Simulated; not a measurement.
# Sr2MgMoO6: one candidate structure

Aim: relax Sr2MgMoO6 from this start, structure listed in a database for this formula (Fm-3m, No. 225), and see where it ends.

Program: an electronic-structure code. Level of theory: DFT PBE, scalar-relativistic, plane waves, PAW. These are calculated values, not measurements.

## Step 1: The structure to begin with

It takes space group Fm-3m (No. 225, cubic). The conventional cell has a = 8.003 Å, b = 8.003 Å, c = 8.003 Å, α = 90.00°, β = 90.00°, γ = 90.00°. Around Sr (site symmetry -43m) lie 12 O at 2.83 Å. Mg (site symmetry m-3m) has 6 O at 2.06 Å as nearest neighbours. Around Mo (site symmetry m-3m) lie 6 O at 1.94 Å. Around O (site symmetry 4mm) lie 1 Mo at 1.94 Å and 1 Mg at 2.06 Å.

As a file:

```xyz
10
Lattice="0.0000 4.0015 4.0015 4.0015 0.0000 4.0015 4.0015 4.0015 0.0000" Properties=species:S:1:pos:R:3 pbc="T T T"
Sr    2.0008    2.0008    2.0008
Sr    6.0023    6.0023    6.0023
Mg    4.0015    4.0015    4.0015
Mo    0.0000    0.0000    0.0000
O     1.9427    4.0015    4.0015
O     6.0603    4.0015    4.0015
O     4.0015    1.9427    4.0015
O     4.0015    6.0603    4.0015
O     4.0015    4.0015    1.9427
O     4.0015    4.0015    6.0603
```

## Step 2: Quick check of gap, pressure and forces

input.yaml reads:

```yaml
crystal:
  lattice:
    - [0.0, 4.001502, 4.001502]
    - [4.001502, 0.0, 4.001502]
    - [4.001502, 4.001502, 0.0]
  atoms:
    - { symbol: Sr, position: [0.25, 0.25, 0.25] }
    - { symbol: Sr, position: [0.75, 0.75, 0.75] }
    - { symbol: Mg, position: [0.5, 0.5, 0.5] }
    - { symbol: Mo, position: [0.0, 0.0, 0.0], spin: 1.0 }
    - { symbol: O, position: [0.757256, 0.242744, 0.242744] }
    - { symbol: O, position: [0.242744, 0.757256, 0.757256] }
    - { symbol: O, position: [0.242744, 0.757256, 0.242744] }
    - { symbol: O, position: [0.757256, 0.242744, 0.757256] }
    - { symbol: O, position: [0.242744, 0.242744, 0.757256] }
    - { symbol: O, position: [0.757256, 0.757256, 0.242744] }
basis:
  ecutwfc: 420
kpoints:
  mp_grid: { grid: [4, 4, 4] }
hamiltonian:
  xc: pbe
scf:
  occupations: { method: gaussian, width: 0.1 }
  lower_state_search: "off"
output:
  forces: true
  stress: true
  eigenvalues: true
  populations: true
magnetization:
  spin_polarized: true
```

Command:

```console
$ dft run input.yaml --threads 1 --pin off --max-ram 2560MiB --backend cpu --events-out ev --progress --plain --runs-dir out
```

What it wrote, cut to the lines that bear on the results:

```text
[...]
SCF converged after 14 iterations
Magnetization: 0.0000 μB (40.0000 up, 40.0000 down)
Absolute magnetization: 0.0000 μB (∫|ρ↑−ρ↓|, with the PAW one-centre terms)
Spin contamination: 0.0000 ħ² per cell (⟨S²⟩ above its minimum at these occupations)
[...]
Free energy (F): -17384.350985 eV
[...]
E sigma→0 (E₀):  -17384.350985 eV
Fermi energy:    9.866867 eV
[...]
--- Forces (eV/Å), atoms counted from 1 ---
  atom   1  Sr    -0.00000000     0.00000000    -0.00000000
  atom   2  Sr    -0.00000000     0.00000000    -0.00000000
  atom   3  Mg     0.00000000     0.00000000    -0.00000000
  atom   4  Mo     0.00000000    -0.00000000    -0.00000000
  atom   5  O     -0.54113071    -0.00000000    -0.00000000
  atom   6  O      0.54113071     0.00000000    -0.00000000
  atom   7  O      0.00000000    -0.54113071    -0.00000000
  atom   8  O     -0.00000000     0.54113071     0.00000000
[...]
--- Stress (GPa, compression-positive) ---
       -2.877202      -0.000000      -0.000000
       -0.000000      -2.877202       0.000000
        0.000000      -0.000000      -2.877202
  P = ⅓ Tr σ = -2.8772 GPa (-28.772 kbar)
--- Band table (eV; the first three rows and the last of 16) ---
[...]
--- Löwdin populations: 10 sites ---
  site symbol       q [e]    m [muB]
     0     Sr      8.2713     0.0000
     1     Sr      8.2713     0.0000
     2     Mg      8.4359     0.0000
     3     Mo     12.5208    -0.0000
     4      O      6.9606     0.0000
     5      O      6.9606     0.0000
     6      O      6.9606     0.0000
     7      O      6.9606     0.0000
     8      O      6.9606     0.0000
     9      O      6.9606     0.0000
  spilling = 0.009215 (of n_electrons = 80.000000)
```

Run time: 21 s. Hardware: 1 thread of Intel Xeon at 2.70GHz, shared host; peak memory 0.47 GiB.

Per atom:

| atom | Löwdin electrons |
| --- | --- |
| Sr1 | 8.27 |
| Sr2 | 8.27 |
| Mg3 | 8.44 |
| Mo4 | 12.52 |
| O5 | 6.96 |
| O6 | 6.96 |
| O7 | 6.96 |
| O8 | 6.96 |
| O9 | 6.96 |
| O10 | 6.96 |

The Löwdin counts miss 0.74 of the 80 electrons, which the atomic orbitals do not span, so they are no charges.

The probe gives pressure -2.9 GPa, largest force 0.54 eV/Å, gap on this mesh 1.95 eV. With stress or forces this large, a rough relaxation on a coarse mesh goes ahead of the careful one.

## Step 3: Coarse relaxation

Changes to input.yaml since step 2:

```diff
@@ -9,3 +9,3 @@
     - { symbol: Mg, position: [0.5, 0.5, 0.5] }
-    - { symbol: Mo, position: [0.0, 0.0, 0.0], spin: 1.0 }
+    - { symbol: Mo, position: [0.0, 0.0, 0.0] }
     - { symbol: O, position: [0.757256, 0.242744, 0.242744] }
@@ -29,4 +29,6 @@
   eigenvalues: true
-  populations: true
-magnetization:
-  spin_polarized: true
+relax:
+  adjacent_minimum: "off"
+  f_tol: 0.04
+  max_steps: 70
+  cell: { stress_tol: 0.4 }
```

Command:

```console
$ dft run input.yaml --threads 1 --pin off --max-ram 2560MiB --backend cpu --events-out ev --progress --plain --runs-dir out
```

What it wrote:

```text
Warning: RAYON_NUM_THREADS=1 ignored (pool sized by the plan → 1); use --threads N
Engine: dft, x86_64-unknown-linux-gnu
Pseudopotentials: kind: paw
Pseudopotential: Sr, paw, valence charge 10, recommended cutoff 420 eV (normal), Sr.paw
Pseudopotential: Mg, paw, valence charge 10, recommended cutoff 420 eV (normal), Mg.paw
Pseudopotential: Mo, paw, valence charge 14, recommended cutoff 420 eV (normal), Mo.paw
Pseudopotential: O, paw, valence charge 6, recommended cutoff 420 eV (normal), O.paw
Functional definition: PBE
  parameter kappa = 0.804
  parameter beta = 0.06672455060314922
  exchange = pbe_x(kappa = kappa, mu = beta*pi^2/3)
  correlation = pbe_c(beta = beta)
Crystal: 10 atoms, lattice volume = 128.144 Å³
Basis set: ecut = 420 eV, 2445 PW (Γ), exchange–correlation on 80×80×80 points (8 copies of the dense FFT grid, shifted against one another)
Bands: 50, of which v1, the nominal top of the filled ones, is band 40 counted from 1 (39 counted from 0)
Symmetry: 48 space group operations
Space group: Fm-3m (ITA 225), of the structure as read, at distance tolerance 5.0e-5 Å
k-points: 8 of 64
Non-local potential: Sr, projectors of the file, l = 0: 3, l = 1: 2, l = 2: 2
Non-local potential: Mg, projectors of the file, l = 0: 3, l = 1: 2, l = 2: 1
Non-local potential: Mo, projectors of the file, l = 0: 3, l = 1: 2, l = 2: 2, l = 3: 1
Non-local potential: O, projectors of the file, l = 0: 2, l = 1: 2, l = 2: 1
PAW form: soft (Blöchl's): semilocal exchange-correlation on the pseudo side does not see the compensation charge
PAW one-centre angular grid: Sr, 110 points (default); XC on 64 Gauss nodes
PAW one-centre angular grid: Mg, 110 points (default); XC on 64 Gauss nodes
PAW one-centre angular grid: Mo, 590 points (default); XC on 64 Gauss nodes
PAW one-centre angular grid: O, 110 points (default); XC on 64 Gauss nodes
Initial density: superposition of atomic densities (neutral atoms: chi_scale 0, normalization atom), corrected by the library's trained network
Initial wavefunctions: pseudopotential atomic-orbital guess
Functional: x = pbe(κ = 0.804, μ = 0.2195149727645171), c = pbe(β = 0.06672455060314922)
SCF iter   1: F=—  HF=-17384.346458 eV  |F-HF|=—  |Δ(HF+E_count)|=         —  Δρ=8.23e-4  dr2=4.40e-4  ethr=1.77e-3  ⟨swp⟩=8.2  Hψ=1958  notcnv=0  defer=7
preconditioner: auto → Resta (q_TF=auto, 2.522 Å⁻¹)  ε∞=4.6  [insulator: Δε(μ)=1.944 eV  Ē_g=13.427 eV  σ=0.100 eV  W_gap=1.00  n_scr=26 (ndim 8)  ℏωp=25.4 eV  f_vac=0.001  D(μ)=0.00/eV (n_scr^D=0)  ε∞_Penn≈4.6]
SCF iter   2: F=—  HF=-17384.350542 eV  |F-HF|=—  |Δ(HF+E_count)|=   4.08e-3  Δρ=5.28e-4  dr2=3.53e-4  ethr=5.50e-7  ⟨swp⟩=3.2  Hψ=922  notcnv=0  defer=9
SCF iter   3: F=—  HF=-17384.350852 eV  |F-HF|=—  |Δ(HF+E_count)|=   3.11e-4  Δρ=2.20e-4  dr2=5.22e-5  ethr=4.41e-7  ⟨swp⟩=2.0  Hψ=509  notcnv=0  defer=9
SCF iter   4: F=—  HF=-17384.350981 eV  |F-HF|=—  |Δ(HF+E_count)|=   1.29e-4  Δρ=7.28e-5  dr2=1.04e-5  ethr=6.53e-8  ⟨swp⟩=2.2  Hψ=535  notcnv=0  defer=9
SCF iter   5: F=—  HF=-17384.350985 eV  |F-HF|=—  |Δ(HF+E_count)|=   4.01e-6  Δρ=1.81e-5  dr2=9.63e-7  ethr=1.30e-8  ⟨swp⟩=2.2  Hψ=557  notcnv=0  defer=9
SCF iter   6: F=—  HF=-17384.350985 eV  |F-HF|=—  |Δ(HF+E_count)|=   1.56e-7  Δρ=7.25e-6  dr2=1.33e-7  ethr=1.20e-9  ⟨swp⟩=2.1  Hψ=539  notcnv=0  defer=9
SCF iter   7: F=-17384.350985 eV  HF=-17384.350985 eV  |F-HF|=2.43e-8  |Δ(HF+E_count)|=   3.38e-8  Δρ=3.11e-6  dr2=2.78e-8  ethr=1.25e-10  ⟨swp⟩=11.5  Hψ=1790  notcnv=0
SCF 1 converged in 7 iterations: F = -17384.350985 eV  dr2 = 2.78e-8
relax step   1: F+E_penalty+E_count = -17384.35098509 eV  Δ(F+E_penalty+E_count) = +0.000e0 eV  max|allowed force component| = 5.411e-1 eV/Å  Δτ_max = 0.0000 Å  P = -2.877 GPa  Ω = 128.144 Å³  (7 SCF iters, dr2 threshold 1.00e-7 eV, accepted)
Crystal: 10 atoms, lattice volume = 126.236 Å³
Initial density: handed on by an earlier stage of this run
Initial wavefunctions: those handed on with the density
iter 1 solved again at ethr=2.16e-5 eV; its pass at ethr=3.10e-3 eV (dr2=1.72e-2 eV) is discarded
SCF iter   1: F=—  HF=-17384.392229 eV  |F-HF|=—  |Δ(HF+E_count)|=         —  Δρ=3.64e-3  dr2=1.71e-2  ethr=2.16e-5  ⟨swp⟩=1.4  Hψ=1787  notcnv=0
preconditioner: auto → Resta (q_TF=auto, 2.529 Å⁻¹)  ε∞=4.5  [insulator: Δε(μ)=2.120 eV  Ē_g=13.606 eV  σ=0.100 eV  W_gap=1.00  n_scr=26 (ndim 8)  ℏωp=25.6 eV  f_vac=0.001  D(μ)=0.00/eV (n_scr^D=0)  ε∞_Penn≈4.5]
SCF iter   2: F=—  HF=-17384.389751 eV  |F-HF|=—  |Δ(HF+E_count)|=   2.48e-3  Δρ=1.36e-3  dr2=3.22e-3  ethr=2.13e-5  ⟨swp⟩=2.5  Hψ=575  notcnv=0
SCF iter   3: F=—  HF=-17384.389366 eV  |F-HF|=—  |Δ(HF+E_count)|=   3.85e-4  Δρ=3.28e-4  dr2=1.86e-4  ethr=4.02e-6  ⟨swp⟩=1.6  Hψ=409  notcnv=0
SCF iter   4: F=—  HF=-17384.389386 eV  |F-HF|=—  |Δ(HF+E_count)|=   2.00e-5  Δρ=5.78e-5  dr2=2.45e-6  ethr=2.33e-7  ⟨swp⟩=2.1  Hψ=616  notcnv=0
iter 5 did not close the SCF: its close was put off for the readings that it lacked (scf_convergence_deferred on its scf_iter line)
SCF iter   5: F=-17384.389388 eV  HF=-17384.389388 eV  |F-HF|=5.17e-8  |Δ(HF+E_count)|=   1.63e-6  Δρ=1.50e-5  dr2=2.09e-7  ethr=3.07e-9  ⟨swp⟩=2.0  Hψ=671  notcnv=0
SCF iter   6: F=-17384.389388 eV  HF=-17384.389388 eV  |F-HF|=5.26e-9  |Δ(HF+E_count)|=   1.11e-7  Δρ=2.60e-6  dr2=6.63e-9  ethr=2.61e-10  ⟨swp⟩=6.4  Hψ=1871  notcnv=0
SCF 2 converged in 6 iterations: F = -17384.389388 eV  dr2 = 6.63e-9
relax step   2: F+E_penalty+E_count = -17384.38938794 eV  Δ(F+E_penalty+E_count) = -3.840e-2 eV  max|allowed force component| = 1.409e-2 eV/Å  Δτ_max = 0.0105 Å  P = +0.390 GPa  Ω = 126.236 Å³  energy of the carried Pulay correction = +6.327e-3 eV  (6 SCF iters, dr2 threshold 1.00e-6 eV, accepted)
Initial wavefunctions: pseudopotential atomic-orbital guess (no wavefunctions were taken with the density)
iter 1 solved again at ethr=1.01e-6 eV; its pass at ethr=3.10e-3 eV (dr2=8.05e-4 eV) is discarded
SCF iter   1: F=—  HF=-17384.382383 eV  |F-HF|=—  |Δ(HF+E_count)|=         —  Δρ=1.35e-4  dr2=3.35e-6  ethr=1.01e-6  ⟨swp⟩=3.2  Hψ=2887  notcnv=0
preconditioner: auto → Resta (q_TF=auto, 2.529 Å⁻¹)  ε∞=4.6  [insulator: Δε(μ)=2.063 eV  Ē_g=13.584 eV  σ=0.100 eV  W_gap=1.00  n_scr=26 (ndim 8)  ℏωp=25.6 eV  f_vac=0.001  D(μ)=0.00/eV (n_scr^D=0)  ε∞_Penn≈4.6]
SCF iter   2: F=—  HF=-17384.382417 eV  |F-HF|=—  |Δ(HF+E_count)|=   3.37e-5  Δρ=6.38e-5  dr2=6.60e-7  ethr=4.19e-9  ⟨swp⟩=3.2  Hψ=813  notcnv=0
SCF iter   3: F=—  HF=-17384.382418 eV  |F-HF|=—  |Δ(HF+E_count)|=   1.73e-6  Δρ=1.33e-5  dr2=3.48e-8  ethr=8.26e-10  ⟨swp⟩=2.0  Hψ=639  notcnv=0
iter 4 did not close the SCF: its close was put off for the readings that it lacked (scf_convergence_deferred on its scf_iter line)
SCF iter   4: F=-17384.382419 eV  HF=-17384.382419 eV  |F-HF|=2.11e-10  |Δ(HF+E_count)|=   8.06e-8  Δρ=6.14e-7  dr2=3.06e-10  ethr=4.35e-11  ⟨swp⟩=2.0  Hψ=644  notcnv=0
iter 5 did not close the SCF: its close was put off for the readings that it lacked (scf_convergence_deferred on its scf_iter line)
SCF iter   5: F=-17384.382419 eV  HF=-17384.382419 eV  |F-HF|=1.46e-11  |Δ(HF+E_count)|=  2.80e-10  Δρ=1.73e-7  dr2=3.99e-11  ethr=1.00e-12  ⟨swp⟩=2.8  Hψ=651  notcnv=0
SCF iter   6: F=-17384.382419 eV  HF=-17384.382419 eV  |F-HF|=7.28e-12  |Δ(HF+E_count)|=  2.18e-11  Δρ=4.11e-8  dr2=2.96e-12  ethr=1.00e-12  ⟨swp⟩=4.4  Hψ=1222  notcnv=0
SCF 3 converged in 6 iterations: F = -17384.382419 eV  dr2 = 2.96e-12
relax step   3: F+E_penalty+E_count = -17384.38241858 eV  Δ(F+E_penalty+E_count) = +6.969e-3 eV  max|allowed force component| = 1.427e-2 eV/Å  Δτ_max = 0.0000 Å  P = +0.304 GPa  Ω = 126.236 Å³  stress off target by 3.04e-1 GPa  SCF on the basis re-selected at this cell (its energy is not comparable with the rows above)  (6 SCF iters)
basis re-selected at this cell: Δ(F+E_penalty+E_count) = +6.969e-3 eV, ΔP = -0.086 GPa vs the last step (what re-selecting the basis moved, of the pressure what is left beyond the Pulay correction that the steps carried, after the strain that the cell walked since its last selection, with what the two solves' SCF thresholds leave and, on support functions, any second-order correction that the steps lacked; it is no measure of the basis error at this ecutwfc). This SCF's stress stands 3.04e-1 GPa from its target on what of the cell is left free (relax.cell.stress_tol is 4.00e-1 GPa) and its largest allowed force component is 1.43e-2 eV/Å (relax.f_tol is 4.00e-2 eV/Å): within both
SCF converged after 6 iterations
Free energy (F): -17384.382419 eV
Harris-Foulkes:  -17384.382419 eV  (|F-HF|=7.28e-12)
Internal energy: -17384.382419 eV  (E = F + TS)
E sigma→0 (E₀):  -17384.382419 eV
Fermi energy:    10.128340 eV
--- Per-component energies (eV) ---
  E_band       = -586.391270
  E_kinetic    = 2060.963331
  E_local      = -5808.913041  (includes V_loc(G=0)·N_el)
  E_nonlocal   = 923.073390
  E_hartree    = 1931.330746
  E_xc         = -1006.667581
  E_vxc        = -1161.740464  (∫ρ·V_xc dr)
  E_paw        = -9827.955860  (= ΣΔE_a)
  E_vpaw       = -462.450449  (= ΣTr[D̂ρ^β])
  E_aug_tail   = 0.014557  (compensation charges beyond the density's cutoff)
  E_ewald      = -5656.227960
  E_smearing   = -0.000000  (= −TS)
  E_closure    = 0.000000  (closes the sum)
  Σ components = -17384.382419   (vs F -17384.382419, Δ=0.00e0)
--- Forces (eV/Å), atoms counted from 1 ---
  atom   1  Sr     0.00000000     0.00000000     0.00000000
  atom   2  Sr    -0.00000000    -0.00000000    -0.00000000
  atom   3  Mg     0.00000000    -0.00000000     0.00000000
  atom   4  Mo    -0.00000000     0.00000000    -0.00000000
  atom   5  O      0.01427289     0.00000000     0.00000000
  atom   6  O     -0.01427289    -0.00000000    -0.00000000
  atom   7  O      0.00000000     0.01427289     0.00000000
  atom   8  O     -0.00000000    -0.01427289    -0.00000000
  atom   9  O      0.00000000     0.00000000     0.01427289
  atom  10  O     -0.00000000    -0.00000000    -0.01427289
  max |Σ_I F_I| component: 2.26e-17 eV/Å
--- Stress (GPa, compression-positive) ---
        0.303733      -0.000000      -0.000000
       -0.000000       0.303733      -0.000000
       -0.000000      -0.000000       0.303733
  P = ⅓ Tr σ = 0.3037 GPa (3.037 kbar)
--- Band table (eV; the first three rows and the last of 8) ---
  k-point 0: bands = ["-63.2786", "-52.7136", "-30.0423", "-30.0423", "-30.0423", "-26.8188", "-26.8188", "-26.8188", "-23.8969", "-23.8515", "-8.2551", "-7.4205", "-7.4205", "-6.9378", "-6.9378", "-6.9378", "-6.0777", "-6.0777", "-6.0777", "-5.8669", "-5.8669", "-5.8669", "4.2620", "4.9545", "4.9545", "4.9545", "4.9838", "4.9838", "6.2519", "6.2519", "6.2519", "7.9631", "7.9631", "7.9631", "8.5892", "8.5892", "8.5892", "9.0970", "9.0970", "9.0970", "11.3409", "11.3409", "11.3409", "14.4312", "14.4312", "14.7473", "15.8028", "15.8028", "15.8028", "16.8247"]
  k-point 1: bands = ["-63.2787", "-52.7136", "-30.0423", "-30.0423", "-30.0423", "-26.8196", "-26.8188", "-26.8188", "-23.8889", "-23.8575", "-8.2462", "-7.5301", "-7.5301", "-7.3485", "-6.9488", "-6.9488", "-5.9479", "-5.9479", "-5.8146", "-5.8146", "-5.7313", "-5.6987", "4.5407", "4.6848", "4.6848", "4.9000", "5.0272", "5.0272", "5.9332", "6.7095", "6.7095", "7.4837", "7.4837", "7.7539", "8.0980", "8.4793", "8.4793", "8.7671", "8.7671", "8.9310", "11.4883", "11.6008", "11.6008", "15.1075", "15.1075", "15.5778", "16.0980", "16.0980", "16.2359", "16.8529"]
  k-point 2: bands = ["-63.2787", "-52.7136", "-30.0423", "-30.0423", "-30.0423", "-26.8203", "-26.8189", "-26.8189", "-23.8731", "-23.8713", "-8.1835", "-7.6933", "-7.6215", "-7.6215", "-6.9625", "-6.9625", "-5.8519", "-5.8519", "-5.7429", "-5.7429", "-5.5397", "-5.4903", "4.4472", "4.4738", "4.4738", "5.1223", "5.1223", "5.4458", "5.7991", "6.6175", "6.9048", "6.9048", "7.3251", "7.3251", "8.3347", "8.3382", "8.3382", "8.4088", "8.4088", "8.6641", "11.5995", "11.7703", "11.7703", "16.1657", "16.1657", "16.2838", "16.2838", "16.4042", "16.4446", "16.5822"]
  k-point 7: bands = ["-63.2787", "-52.7136", "-30.0423", "-30.0423", "-30.0423", "-26.8198", "-26.8198", "-26.8190", "-23.8715", "-23.8715", "-8.2393", "-8.0838", "-7.4765", "-7.2088", "-7.2088", "-7.0939", "-5.8121", "-5.8050", "-5.6316", "-5.6316", "-5.4819", "-5.4159", "3.7902", "4.5699", "4.6946", "4.6946", "5.2746", "5.8700", "6.5420", "6.5420", "6.7431", "7.1957", "7.1957", "7.6531", "7.7125", "7.7134", "7.7134", "7.9143", "8.5881", "8.5881", "11.7323", "11.7323", "12.2675", "15.4304", "16.4470", "16.6050", "16.6050", "17.0951", "17.1463", "17.1463"]
--- Relaxed structure (2 steps of the walk, 2 accepted, 1 SCFs on fresh bases) ---
  F+E_penalty+E_count = -17384.38241858 eV   max|allowed force component| = 1.427e-2 eV/Å   (the final SCF, on the basis selected at the relaxed cell)
  cell:  # Å, volume = 126.2356 Å³
    - [2.8024546180925747e-34, 3.9815361624953876, 3.9815361624953876]
    - [3.9815361624953876, 1.4649194594574822e-34, 3.9815361624953876]
    - [3.9815361624953876, 3.9815361624953876, 1.910764512335845e-35]
  atoms:
    - { symbol: Sr, position: [0.24999999999999997, 0.24999999999999997, 0.24999999999999997] }
    - { symbol: Sr, position: [0.7499999999999999, 0.7499999999999999, 0.7499999999999999] }
    - { symbol: Mg, position: [0.49999999999999994, 0.49999999999999994, 0.49999999999999994] }
    - { symbol: Mo, position: [-1.5173132903391916e-19, 2.1675904147703226e-20, 6.502771244310849e-20] }
    - { symbol: O, position: [0.7585710590005752, 0.24142894099942475, 0.24142894099942475] }
    - { symbol: O, position: [0.2414289409994247, 0.7585710590005752, 0.7585710590005752] }
    - { symbol: O, position: [0.24142894099942475, 0.7585710590005752, 0.24142894099942475] }
    - { symbol: O, position: [0.7585710590005752, 0.2414289409994247, 0.7585710590005752] }
    - { symbol: O, position: [0.24142894099942472, 0.24142894099942472, 0.7585710590005752] }
    - { symbol: O, position: [0.7585710590005752, 0.7585710590005752, 0.2414289409994247] }
```

Wall time 14 s (1 thread of Intel Xeon at 2.70GHz, shared host); peak memory 0.45 GiB.

Step by step:

```
step  E - E(step 1) (eV/cell)  largest force component (eV/Å)  pressure (GPa)  volume (Å³)
   1                   0.0000                          0.5411           -2.88       128.14
   2                  -0.0384                          0.0141            0.39       126.24
   3                  -0.0314                          0.0143            0.30       126.24
```

Step 1 is the start. Step 3 repeats the geometry before it on a plane-wave basis chosen anew for that cell, so its energy need not be comparable with the rows above.

Lengths and angles in the start's conventional setting:

|  | before | after | change |
| --- | --- | --- | --- |
| a (Å) | 8.003 | 7.963 | -0.5 % |
| b (Å) | 8.003 | 7.963 | -0.5 % |
| c (Å) | 8.003 | 7.963 | -0.5 % |
| volume (Å³/atom) | 12.81 | 12.62 | -1.5 % |
| shortest distance (Å) | 1.943 | 1.923 | -1.0 % |
| space group (0.01 Å) | Fm-3m | Fm-3m | same |

The run keeps the 48 symmetry operations of the start, so it could not have lowered the symmetry.

[end of part 1 of 2]
